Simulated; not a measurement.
**TiO2 (Rutile): gaps at several levels of theory**

Aim: the band edges of TiO2 (Rutile) at several levels of theory, all at one geometry, and what each level costs.

Computed with an electronic-structure code (DFT PBE+U, scalar-relativistic, plane waves, PAW, unless a step's input says otherwise).

That is the level of the relaxation; later steps name their own.

## (1) The starting structure

Symmetry: P4_2/mnm, No. 136, tetragonal system. Conventional cell: a = 4.592 Å, b = 4.592 Å, c = 2.957 Å, α = 90.00°, β = 90.00°, γ = 90.00°. Around Ti (site symmetry mmm) lie 6 O at 1.95 to 1.98 Å. O (site symmetry m2m) has 3 Ti at 1.95 to 1.98 Å as nearest neighbours.

As a file:

```cif
data_structure
_symmetry_space_group_name_H-M 'P4_2/mnm'
_symmetry_Int_Tables_number 136
_cell_length_a 4.5922
_cell_length_b 4.5922
_cell_length_c 2.9574
_cell_angle_alpha 90.000
_cell_angle_beta 90.000
_cell_angle_gamma 90.000
_cell_volume 62.37
loop_
_atom_site_label
_atom_site_type_symbol
_atom_site_symmetry_multiplicity
_atom_site_Wyckoff_symbol
_atom_site_fract_x
_atom_site_fract_y
_atom_site_fract_z
_atom_site_occupancy
Ti1 Ti 2 a 0.00000 0.00000 0.00000 1
O1 O 4 f 0.30496 0.30496 0.00000 1
```

Source of the structure: the Crystallography Open Database.

(A quick probe on a coarse mesh, which set the mesh and smearing, is not shown.)

## (3) Rough relaxation on the coarse mesh

The input, input.yaml:

```yaml
crystal:
  lattice:
    - [4.5922, 0.0, 0.0]
    - [0.0, 4.5922, 0.0]
    - [0.0, 0.0, 2.9574]
  atoms:
    - { symbol: Ti, position: [0.0, 0.0, 0.0] }
    - { symbol: Ti, position: [0.5, 0.5, 0.5] }
    - { symbol: O, position: [0.30496, 0.30496, 0.0] }
    - { symbol: O, position: [0.19504, 0.80496, 0.5] }
    - { symbol: O, position: [0.69504, 0.69504, 0.0] }
    - { symbol: O, position: [0.80496, 0.19504, 0.5] }
basis:
  ecutwfc: 420
kpoints:
  mp_grid: { grid: [4, 4, 6] }
hamiltonian:
  xc: pbe
  hubbard: { sites: [{ species: Ti, l: d, u_eff: 4.0 }] }
scf:
  occupations: { method: gaussian, width: 0.1 }
output:
  forces: true
  stress: true
  eigenvalues: true
relax:
  adjacent_minimum: "off"
  f_tol: 0.05
  max_steps: 80
  cell: { stress_tol: 0.5 }
```

Launch:

```console
$ dft run input.yaml --threads 2 --pin off --max-ram 5120MiB --backend cpu --events-out ev --progress --plain --runs-dir out
```

The session goes on with these runs: relaxing cell and atoms; band edges over the whole zone; levels with PBE+U; the run at r2SCAN.

**Question.** What will these runs give? Wanted: relaxed cell; volume; gap, PBE+U; gap, r2SCAN.

The runs gave:

| quantity | value |
| --- | --- |
| relaxed cell | a = 4.640 Å, b = 4.640 Å, c = 3.007 Å, α = 90.00°, β = 90.00°, γ = 90.00° |
| space group (0.01 Å) | P4_2/mnm (No. 136) |
| volume | 10.79 Å³/atom |
| gap, PBE+U | 2.26 eV, indirect |
| gap, r2SCAN | 2.14 eV, direct |

The relaxed volume is 3.8 % larger than at the start. Against the measured lattice constant a of TiO2, 4.592 Å (300 K; powder; quoted in “Phonon quarticity induced by changes in phonon-tracked hybridization during lattice expansion and its stabilization of rutile TiO2”, 2015, arxiv:1502.04667), the calculated 4.640 Å is off by +1.0 %. 3 values of this kind are on record in papers (4.592 to 4.594 Å); this one was drawn at random among those near their median. Measured lattice constant c of TiO2: 2.958 Å (300 K; powder; quoted in “Phonon quarticity induced by changes in phonon-tracked hybridization during lattice expansion and its stabilization of rutile TiO2”, 2015, arxiv:1502.04667). This calculation gives 3.007 Å (+1.6 %). 2 values of this kind are on record in papers (2.958 to 2.959 Å); this one was drawn at random among those near their median. That is the cell relaxed with PBE+U, without thermal expansion or zero-point motion. The gap runs from 2.14 eV (r2SCAN) to 2.26 eV (PBE+U). Measured gap of TiO2: 3.03 eV (direct; 1.6 K; quoted in “Shallow Valence Band of Rutile GeO2 and P-type Doping”, 2020, arxiv:2011.08928). This calculation gives 2.26 eV (-0.77 eV). 3 values of this kind are on record in papers (3.02 to 3.05 eV); this one was drawn at random among those near their median. That is PBE+U, the nearest rung, at the geometry relaxed with PBE+U, without temperature or excitons.

**Sources of the measured values.**

“Shallow Valence Band of Rutile GeO2 and P-type Doping”, 2020, arxiv:2011.08928 quotes, for a bulk crystal of TiO2 at 1.6 K: band gap 3.03 eV (direct).

From “Phonon quarticity induced by changes in phonon-tracked hybridization during lattice expansion and its stabilization of rutile TiO2”, 2015, arxiv:1502.04667, for a powder of TiO2 at 300 K: lattice constant a 4.592 Å; lattice constant c 2.958 Å.

Cost: 6 timed runs behind this (inputs of 6 atoms) needed 6 to 11 s of wall time each (median 11 s), on 2 threads of Arm Neoverse V1. Among them: PBE+U single point, 6 s; PBE+U cell relaxation (2 runs), 11 s each. The times give a sense of scale, and aren't a controlled comparison. The hosts were shared, so the times are rough. The program was a development build.
